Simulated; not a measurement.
# C: random displacements, part 2 of 2

Aim: for C, compute energies and forces of randomly disturbed cells.

DFT PBE, scalar-relativistic, plane waves, PAW.

## Step 5: At rms move = 0.437 Å

A COD entry behind a cell of this session may itself be a prediction, so a difference from it is no test against experiment.

Input file input.yaml:

```yaml
crystal:
  lattice:
    - [1.2605908737, 0.7278024803, 14.4911104823]
    - [-1.2605908737, 0.7278024803, 14.4911104823]
    - [0.0, -1.4556049605, 14.4911104823]
  atoms:
    - { symbol: C, position: [0.1343261588, -0.2106029208, 0.1350097659] }
    - { symbol: C, position: [0.709422576, 1.0927110947, 1.1382347678] }
    - { symbol: C, position: [0.1810922188, 0.1364836698, 0.1808344407] }
    - { symbol: C, position: [0.7611674215, 0.9829684125, 0.7692890312] }
    - { symbol: C, position: [0.0996358211, 0.3926208891, 0.1126297056] }
    - { symbol: C, position: [0.8419645002, 0.7519066193, 0.798756707] }
    - { symbol: C, position: [0.3195191267, 0.2403689694, 0.2419248998] }
    - { symbol: C, position: [0.8576875028, 0.8162347144, 0.5259717806] }
    - { symbol: C, position: [0.1783193584, 0.2511372307, 0.4803545643] }
    - { symbol: C, position: [0.8451354985, 0.6581470413, 0.584778669] }
    - { symbol: C, position: [0.3590918024, 0.3776925371, 0.5011788021] }
    - { symbol: C, position: [0.8196996493, 0.4947127401, 0.4452388087] }
    - { symbol: C, position: [0.3383172067, 0.6025256714, 0.4224889024] }
    - { symbol: C, position: [0.5546211588, 0.4130933313, 0.6633091548] }
basis:
  ecutwfc: 420
kpoints:
  mp_grid: { grid: [12, 12, 12] }
hamiltonian:
  xc: pbe
scf:
  occupations: { method: gaussian, width: 0.05 }
output:
  forces: true
  stress: true
  eigenvalues: true
```

Started as:

```console
$ dft run input.yaml --threads 4 --pin off --max-ram 9216MiB --backend cpu --events-out ev --progress --plain --runs-dir out
```

Output:

```text
Warning: RAYON_NUM_THREADS=4 ignored (pool sized by the plan → 4); use --threads N
basis.fft_grid_basis auto: the FFT boxes are laid along the combinations [[1, 0, -1], [0, 1, -1], [0, 0, 1]] of the cell's own vectors, 2.521, 2.521 and 14.564 Å long. The dense box has 18×18×100 points. Along the cell's own vectors, as sized, it would have 100×100×100, 30.86 times as many. basis.fft_grid_basis: typed keeps the cell's own vectors: state it where this run's energies or levels are differenced outside the engine with another run's, or held beside a run that keeps those vectors.
Engine: dft, x86_64-unknown-linux-gnu
Pseudopotentials: kind: paw
Pseudopotential: C, paw, valence charge 4, recommended cutoff 420 eV (normal), C.paw
Functional definition: PBE
  parameter kappa = 0.804
  parameter beta = 0.06672455060314922
  exchange = pbe_x(kappa = kappa, mu = beta*pi^2/3)
  correlation = pbe_c(beta = beta)
Crystal: 14 atoms, lattice volume = 79.770 Å³
Basis set: ecut = 420 eV, 1579 PW (Γ), FFT grids on a1−a3, a2−a3, a3, exchange–correlation on 36×36×200 points (8 copies of the dense FFT grid, shifted against one another)
Bands: 42, of which v1, the nominal top of the filled ones, is band 28 counted from 1 (27 counted from 0)
Symmetry: 1 space group operations
Space group: P1 (ITA 1), of the structure as read, at distance tolerance 4.3e-5 Å
k-points: 868 of 1728 (time reversal used)
Non-local potential: C, projectors of the file, l = 0: 2, l = 1: 2, l = 2: 1
PAW form: soft (Blöchl's): semilocal exchange-correlation on the pseudo side does not see the compensation charge
PAW one-centre angular grid: C, 110 points (default); XC on 64 Gauss nodes
Initial density: superposition of atomic densities (neutral atoms: chi_scale 0, normalization atom), corrected by the library's trained network
Initial wavefunctions: pseudopotential atomic-orbital guess
Functional: x = pbe(κ = 0.804, μ = 0.2195149727645171), c = pbe(β = 0.06672455060314922)
SCF iter   1: F=—  HF=-3477.068218 eV  |F-HF|=—  |Δ(HF+E_count)|=         —  Δρ=2.41e-2  dr2=3.99e0  ethr=1.77e-3  ⟨swp⟩=6.0  Hψ=165095  notcnv=0  defer=1530
preconditioner: auto → Kerker (q_TF=auto, 2.572 Å⁻¹)  [metal: Δε(μ)=0.001 eV  Ē_g=14.610 eV  σ=0.050 eV  W_gap=0.02  n_scr=10 (ndim 8)  ℏωp=31.1 eV  f_vac=0.000  D(μ)=1.91/eV (n_scr^D=8)]
SCF iter   2: F=—  HF=-3476.982306 eV  |F-HF|=—  |Δ(HF+E_count)|=   8.59e-2  Δρ=1.45e-2  dr2=2.28e0  ethr=1.77e-3  ⟨swp⟩=1.0  Hψ=43404  notcnv=0  defer=1733
SCF iter   3: F=—  HF=-3476.882578 eV  |F-HF|=—  |Δ(HF+E_count)|=   9.97e-2  Δρ=4.66e-3  dr2=1.29e-1  ethr=1.77e-3  ⟨swp⟩=2.0  Hψ=34737  notcnv=0  defer=1733
SCF iter   4: F=—  HF=-3476.874087 eV  |F-HF|=—  |Δ(HF+E_count)|=   8.49e-3  Δρ=1.16e-3  dr2=1.40e-2  ethr=2.31e-4  ⟨swp⟩=1.5  Hψ=44277  notcnv=0  defer=5820
SCF iter   5: F=—  HF=-3476.873456 eV  |F-HF|=—  |Δ(HF+E_count)|=   6.31e-4  Δρ=4.16e-4  dr2=1.64e-3  ethr=2.51e-5  ⟨swp⟩=1.0  Hψ=30400  notcnv=0  defer=5821
SCF iter   6: F=—  HF=-3476.873391 eV  |F-HF|=—  |Δ(HF+E_count)|=   6.55e-5  Δρ=1.58e-4  dr2=2.83e-4  ethr=2.93e-6  ⟨swp⟩=1.8  Hψ=33124  notcnv=0  defer=5821
SCF iter   7: F=—  HF=-3476.873376 eV  |F-HF|=—  |Δ(HF+E_count)|=   1.47e-5  Δρ=7.03e-5  dr2=3.74e-5  ethr=5.06e-7  ⟨swp⟩=1.9  Hψ=34505  notcnv=0  defer=5821
SCF iter   8: F=—  HF=-3476.873424 eV  |F-HF|=—  |Δ(HF+E_count)|=   4.82e-5  Δρ=1.82e-5  dr2=1.78e-6  ethr=6.67e-8  ⟨swp⟩=1.7  Hψ=33236  notcnv=0  defer=5821
SCF iter   9: F=-3476.873424 eV  HF=-3476.873424 eV  |F-HF|=7.17e-8  |Δ(HF+E_count)|=   1.61e-7  Δρ=5.79e-6  dr2=9.07e-8  ethr=1.79e-10  ⟨swp⟩=10.2  Hψ=197298  notcnv=0
SCF 1 converged in 9 iterations: F = -3476.873424 eV  dr2 = 9.07e-8
SCF converged after 9 iterations
Free energy (F): -3476.873424 eV
Harris-Foulkes:  -3476.873424 eV  (|F-HF|=7.17e-8)
Internal energy: -3476.871186 eV  (E = F + TS)
E sigma→0 (E₀):  -3476.872305 eV
Entropy (-TS):   -0.002238 eV (-0.160 meV/atom)
Fermi energy:    14.199203 eV
--- Per-component energies (eV) ---
  E_band       = 222.588365
  E_kinetic    = 1327.776583
  E_local      = -1203.120008  (includes V_loc(G=0)·N_el)
  E_nonlocal   = 402.191522
  E_hartree    = 323.209116
  E_xc         = -686.784103
  E_vxc        = -852.406882  (∫ρ·V_xc dr)
  E_paw        = -1393.488467  (= ΣΔE_a)
  E_vpaw       = -98.269686  (= ΣTr[D̂ρ^β])
  E_aug_tail   = 0.000108  (compensation charges beyond the density's cutoff)
  E_ewald      = -2246.655937
  E_smearing   = -0.002238  (= −TS)
  E_closure    = 0.000000  (closes the sum)
  Σ components = -3476.873424   (vs F -3476.873424, Δ=0.00e0)
--- Forces (eV/Å), atoms counted from 1 ---
  atom   1  C      4.39427119    29.93080511   -14.12067491
  atom   2  C     12.84101252     7.57789423     4.41488155
  atom   3  C     -4.98584933     2.05512471     4.85500414
  atom   4  C      5.89144535    -3.34031717    -7.45094182
  atom   5  C     -5.70224330    -8.16384690    -2.40223508
  atom   6  C     -8.71713426    -7.46756769     1.42754529
  atom   7  C     10.44157976     3.74460980     2.32906532
  atom   8  C     -2.20848322    -2.86393595    -2.39979371
  atom   9  C     -8.42404978    -4.34071481    -4.41539606
  atom  10  C     -8.39320655   -29.20578660    15.09566791
  atom  11  C      2.49560918     2.10342994     3.75139111
  atom  12  C    -13.48347098    -8.26359497    -3.88389679
  atom  13  C     10.67299242     6.66559284    -7.81439766
  atom  14  C      5.17763621    11.56843317    10.61381923
  max |Σ_I F_I| component: 1.26e-4 eV/Å
--- Stress (GPa, compression-positive) ---
       98.232181      17.082494      14.789033
       17.082492     130.000476     -13.793914
       14.789036     -13.793914      65.067392
  P = ⅓ Tr σ = 97.7667 GPa (977.667 kbar)
--- Band table (eV; the first three rows and the last of 868) ---
  k-point 0: bands = ["-10.7127", "-8.0425", "-7.6158", "-6.8710", "-5.6999", "-4.2166", "-3.7093", "1.0316", "1.5313", "3.8096", "4.6917", "5.4367", "6.3288", "6.8450", "7.3157", "7.4184", "7.7072", "9.1266", "11.1109", "11.2646", "11.8219", "13.0118", "13.2790", "13.8306", "14.0931", "14.2943", "15.0320", "15.3591", "16.0439", "16.1806", "16.7351", "17.0426", "17.3153", "17.6089", "18.4559", "19.1094", "19.2656", "20.2346", "20.4432", "20.7628", "21.7924", "22.1213"]
  k-point 1: bands = ["-10.5502", "-7.8853", "-7.4551", "-6.7197", "-5.5432", "-4.0840", "-3.5693", "1.1728", "1.6855", "3.4295", "4.7385", "5.2596", "6.2141", "6.5603", "7.0674", "7.2220", "7.5094", "8.9359", "10.6684", "11.1515", "11.6897", "12.7686", "13.0666", "13.3232", "13.8646", "14.0321", "14.5928", "14.7127", "15.4706", "16.0494", "16.2411", "16.8135", "17.0823", "17.4576", "18.7413", "19.3949", "19.8559", "20.2136", "20.5771", "21.0995", "21.7195", "22.0796"]
  k-point 2: bands = ["-10.0649", "-7.4185", "-6.9777", "-6.2716", "-5.0794", "-3.6923", "-3.1587", "1.5570", "2.0644", "2.4569", "4.5520", "4.8461", "5.5245", "5.8462", "6.4298", "6.9724", "7.1359", "8.3620", "9.6241", "10.9184", "11.1728", "11.3702", "11.9929", "12.5236", "12.8718", "13.5098", "13.8462", "14.3200", "14.5009", "15.1252", "15.9759", "16.3370", "16.7502", "17.3123", "18.7136", "19.6320", "20.0116", "20.2723", "20.6054", "21.1688", "21.8355", "22.3886"]
  k-point 867: bands = ["-10.7127", "-8.0783", "-7.4513", "-7.1025", "-5.2826", "-4.8467", "-3.3254", "0.4377", "2.5951", "3.5643", "3.9078", "5.6217", "6.6848", "6.8621", "7.3165", "7.5759", "7.9464", "8.8186", "10.1056", "11.4908", "12.7738", "13.0657", "13.3907", "13.8374", "14.1042", "14.4171", "14.5361", "15.1111", "15.4435", "16.5207", "16.9613", "17.0426", "17.3524", "18.0967", "18.1859", "19.0732", "19.2467", "20.1752", "20.4457", "20.7566", "21.7354", "22.1566"]
```

It took 2.6 min on 4 threads of Intel Xeon at 2.50GHz (Skylake/Cascade Lake), shared host; peak memory 2.2 GiB.

## Step 6: At rms move = 0.107 Å

Input file input.yaml:

```yaml
crystal:
  lattice:
    - [1.2712605414, 0.8155975431, 14.504154255]
    - [-1.2358927037, 0.8112124152, 14.5012978234]
    - [0.0138862867, -1.4062002846, 14.4916461245]
  atoms:
    - { symbol: C, position: [0.0111899507, 0.0264820582, 0.0168131795] }
    - { symbol: C, position: [0.9668698608, 0.9913606836, 0.9903934879] }
    - { symbol: C, position: [0.1631858881, 0.1679255982, 0.1816332291] }
    - { symbol: C, position: [0.8182784398, 0.824631349, 0.8372299899] }
    - { symbol: C, position: [0.1843563779, 0.2252897971, 0.2112448913] }
    - { symbol: C, position: [0.7846182709, 0.8438539171, 0.7479794727] }
    - { symbol: C, position: [0.245445059, 0.2858007949, 0.2718475669] }
    - { symbol: C, position: [0.7347875172, 0.7297021124, 0.7360375121] }
    - { symbol: C, position: [0.2907214101, 0.2789403391, 0.3418261762] }
    - { symbol: C, position: [0.7365070422, 0.6468334658, 0.7121098668] }
    - { symbol: C, position: [0.3923529595, 0.4361302128, 0.395404832] }
    - { symbol: C, position: [0.6107417284, 0.5690751082, 0.599865924] }
    - { symbol: C, position: [0.4964440271, 0.3927414967, 0.4523907815] }
    - { symbol: C, position: [0.5645014684, 0.581233067, 0.5052230901] }
basis:
  ecutwfc: 420
kpoints:
  mp_grid: { grid: [12, 12, 12] }
hamiltonian:
  xc: pbe
scf:
  occupations: { method: gaussian, width: 0.05 }
output:
  forces: true
  stress: true
  eigenvalues: true
```

Started as:

```console
$ dft run input.yaml --threads 4 --pin off --max-ram 9216MiB --backend cpu --events-out ev --progress --plain --runs-dir out
```

Output:

```text
Warning: RAYON_NUM_THREADS=4 ignored (pool sized by the plan → 4); use --threads N
basis.fft_grid_basis auto: the FFT boxes are laid along the combinations [[1, -1, 0], [0, 1, -1], [0, 0, 1]] of the cell's own vectors, 2.507, 2.545 and 14.560 Å long. The dense box has 18×18×100 points. Along the cell's own vectors, as sized, it would have 100×100×100, 30.86 times as many. basis.fft_grid_basis: typed keeps the cell's own vectors: state it where this run's energies or levels are differenced outside the engine with another run's, or held beside a run that keeps those vectors.
[... 8 set-up lines as earlier in the session ...]
Crystal: 14 atoms, lattice volume = 80.683 Å³
Basis set: ecut = 420 eV, 1599 PW (Γ), FFT grids on a1−a2, a2−a3, a3, exchange–correlation on 36×36×200 points (8 copies of the dense FFT grid, shifted against one another)
Bands: 42, of which v1, the nominal top of the filled ones, is band 28 counted from 1 (27 counted from 0)
[... 2 set-up lines as earlier in the session ...]
k-points: 868 of 1728 (time reversal used)
[... 6 set-up lines as earlier in the session ...]
SCF iter   1: F=—  HF=-3507.397130 eV  |F-HF|=—  |Δ(HF+E_count)|=         —  Δρ=4.99e-3  dr2=3.14e-2  ethr=1.77e-3  ⟨swp⟩=6.2  Hψ=167933  notcnv=0  defer=1908
preconditioner: auto → none  [insulator: Δε(μ)=1.809 eV  Ē_g=16.520 eV  σ=0.050 eV  W_gap=1.00  n_scr=10 (ndim 8)  ℏωp=30.9 eV  f_vac=0.000  D(μ)=0.00/eV (n_scr^D=0)  ε∞_Penn≈4.5]
SCF iter   2: F=—  HF=-3507.392569 eV  |F-HF|=—  |Δ(HF+E_count)|=   4.56e-3  Δρ=1.97e-3  dr2=3.43e-3  ethr=5.60e-5  ⟨swp⟩=1.9  Hψ=54317  notcnv=0  defer=4178
SCF iter   3: F=—  HF=-3507.392794 eV  |F-HF|=—  |Δ(HF+E_count)|=   2.25e-4  Δρ=5.47e-4  dr2=2.97e-4  ethr=6.13e-6  ⟨swp⟩=2.8  Hψ=49516  notcnv=0  defer=554
automatic band count: iteration 3 solves 37 bands in place of 42: the levels show a gap, and the empty bands left out lie too high to hold charge; the band table lists the bands solved (type scf.n_extra_bands for more)
SCF iter   4: F=—  HF=-3507.392828 eV  |F-HF|=—  |Δ(HF+E_count)|=   3.42e-5  Δρ=1.54e-4  dr2=2.21e-5  ethr=5.31e-7  ⟨swp⟩=2.2  Hψ=42742  notcnv=0  defer=554
SCF iter   5: F=—  HF=-3507.392853 eV  |F-HF|=—  |Δ(HF+E_count)|=   2.44e-5  Δρ=4.72e-5  dr2=2.15e-6  ethr=3.94e-8  ⟨swp⟩=2.0  Hψ=44679  notcnv=0  defer=745
SCF iter   6: F=-3507.392852 eV  HF=-3507.392852 eV  |F-HF|=6.16e-8  |Δ(HF+E_count)|=   3.57e-7  Δρ=1.14e-5  dr2=9.90e-8  ethr=1.79e-10  ⟨swp⟩=8.6  Hψ=159434  notcnv=0
SCF 1 converged in 6 iterations: F = -3507.392852 eV  dr2 = 9.90e-8
SCF converged after 6 iterations
Free energy (F): -3507.392852 eV
Harris-Foulkes:  -3507.392852 eV  (|F-HF|=6.16e-8)
Internal energy: -3507.392852 eV  (E = F + TS)
E sigma→0 (E₀):  -3507.392852 eV
Fermi energy:    15.409443 eV
--- Per-component energies (eV) ---
  E_band       = 228.105754
  E_kinetic    = 1289.913163
  E_local      = -906.768400  (includes V_loc(G=0)·N_el)
  E_nonlocal   = 375.384260
  E_hartree    = 203.977878
  E_xc         = -680.868343
  E_vxc        = -845.121721  (∫ρ·V_xc dr)
  E_paw        = -1389.124009  (= ΣΔE_a)
  E_vpaw       = -93.257255  (= ΣTr[D̂ρ^β])
  E_aug_tail   = 0.000111  (compensation charges beyond the density's cutoff)
  E_ewald      = -2399.907512
  E_smearing   = -0.000000  (= −TS)
  E_closure    = 0.000000  (closes the sum)
  Σ components = -3507.392852   (vs F -3507.392852, Δ=0.00e0)
--- Forces (eV/Å), atoms counted from 1 ---
  atom   1  C      3.53858886    -1.49729397     1.49181668
  atom   2  C      1.15812471    -1.76701979    -0.35806005
  atom   3  C     -0.37745399     0.19017403     1.31304560
  atom   4  C     -0.31056049     0.72985060    -0.28607647
  atom   5  C      1.62777101     3.14336432    -1.23708149
  atom   6  C      8.77836253    -5.27906954     0.99112562
  atom   7  C      4.46099008     0.08948816     3.72269403
  atom   8  C     -1.65129864     0.84502161    -4.10537122
  atom   9  C     -1.45459723     2.50100497     1.25651694
  atom  10  C     -4.30841214     1.57321932    -3.17454458
  atom  11  C      3.40542651    -1.33445647     6.37983029
  atom  12  C     -4.43359279    -0.04097578    -6.22742171
  atom  13  C     -9.39630478     4.72762332    -3.30871176
  atom  14  C     -1.03702106    -3.88097883     3.54225076
  max |Σ_I F_I| component: 4.80e-5 eV/Å
--- Stress (GPa, compression-positive) ---
       18.452723      -2.007134       2.106069
       -2.007133      -7.809972      -5.870458
        2.106068      -5.870460      10.275470
  P = ⅓ Tr σ = 6.9727 GPa (69.727 kbar)
--- Band table (eV; the first three rows and the last of 868) ---
  k-point 0: bands = ["-8.4549", "-7.9250", "-7.8651", "-6.2652", "-5.9703", "-3.7103", "-3.3883", "0.9732", "1.3280", "4.9813", "5.8877", "8.8152", "8.9184", "9.0533", "9.5370", "9.7634", "10.2258", "10.6893", "10.7118", "11.2479", "11.4506", "11.5400", "12.0034", "12.7735", "13.1393", "13.7746", "14.2401", "14.5107", "16.8043", "17.2403", "18.0613", "18.1588", "18.4554", "18.6278", "19.0095", "19.4880", "19.5873"]
  k-point 1: bands = ["-8.2912", "-7.7736", "-7.6906", "-6.1183", "-5.7990", "-3.5795", "-3.2206", "1.0821", "1.5080", "5.0508", "6.0118", "8.2781", "8.3576", "8.6164", "9.3223", "9.4498", "9.7818", "9.9598", "10.1391", "10.7969", "11.1391", "11.2644", "11.7142", "11.9544", "12.4550", "13.2607", "13.5981", "13.9356", "17.1483", "17.5500", "18.0768", "18.5016", "18.7344", "19.1638", "19.5153", "19.8567", "20.0144"]
  k-point 2: bands = ["-7.8023", "-7.3098", "-7.1811", "-5.6757", "-5.2933", "-3.1805", "-2.7328", "1.4208", "2.0022", "5.2083", "6.2980", "6.6091", "6.8128", "7.3546", "8.1328", "8.3271", "8.7476", "8.9983", "9.4489", "9.6904", "9.9330", "10.2975", "10.5846", "11.1933", "11.3433", "12.0678", "12.6489", "13.2306", "17.2588", "17.5745", "18.0996", "18.7875", "19.1820", "19.7735", "20.3524", "20.5858", "20.7866"]
  k-point 867: bands = ["-8.4029", "-8.1820", "-7.5302", "-6.7411", "-5.3204", "-4.5003", "-2.7510", "0.1045", "2.9328", "3.3203", "7.6149", "7.9117", "8.8901", "9.0337", "9.2241", "9.6708", "10.1361", "10.6713", "10.7533", "11.3880", "11.4269", "11.7687", "12.6664", "12.7882", "13.0949", "13.6026", "13.7783", "14.4901", "16.8152", "17.4941", "18.1051", "18.2111", "18.3758", "18.5555", "18.9044", "19.4708", "19.6164"]
```

It took 2.1 min on 4 threads of Intel Xeon at 2.50GHz (Skylake/Cascade Lake), shared host; peak memory 2.2 GiB.

## Step 7: All points together

The scan, with free energies counted from the undisturbed cell:

| rms move (Å) | ΔE (meV/atom) | largest force (eV/Å) | shortest distance (Å) | pressure (GPa) | gap on the mesh (eV) |
| --- | --- | --- | --- | --- | --- |
| 0.000 | 0.0 | 0.00 | 1.54 | 0.0 | 4.41 |
| 0.107 | 274.8 | 11.03 | 1.32 | 7.0 | 1.80 |
| 0.298 | 1859.9 | 38.99 | 1.06 | 90.8 | 0.00 |
| 0.437 | 2454.7 | 33.93 | 1.07 | 97.8 | 0.00 |

Where the gap reads zero, the mesh chosen for the insulator is on the coarse side.

## Step 8: Outcome

This closing draws on all 2 parts.

| quantity | value |
| --- | --- |
| costliest cell | 2454.7 meV/atom at an rms move of 0.437 Å |

**Reading.** The cost runs from 274.8 to 2454.7 meV/atom. Energy over the square of the rms move lies between 12.8 and 24.1 eV/Å² per atom; a harmonic solid under isotropic random moves would keep it roughly constant, while strain and close contacts change it. The gap on the mesh, 4.41 eV at the start, reads zero at rms move = 0.298. Where forces pass 15 eV/Å atoms stand far too close, the PAW spheres overlap strongly and those numbers are rough.
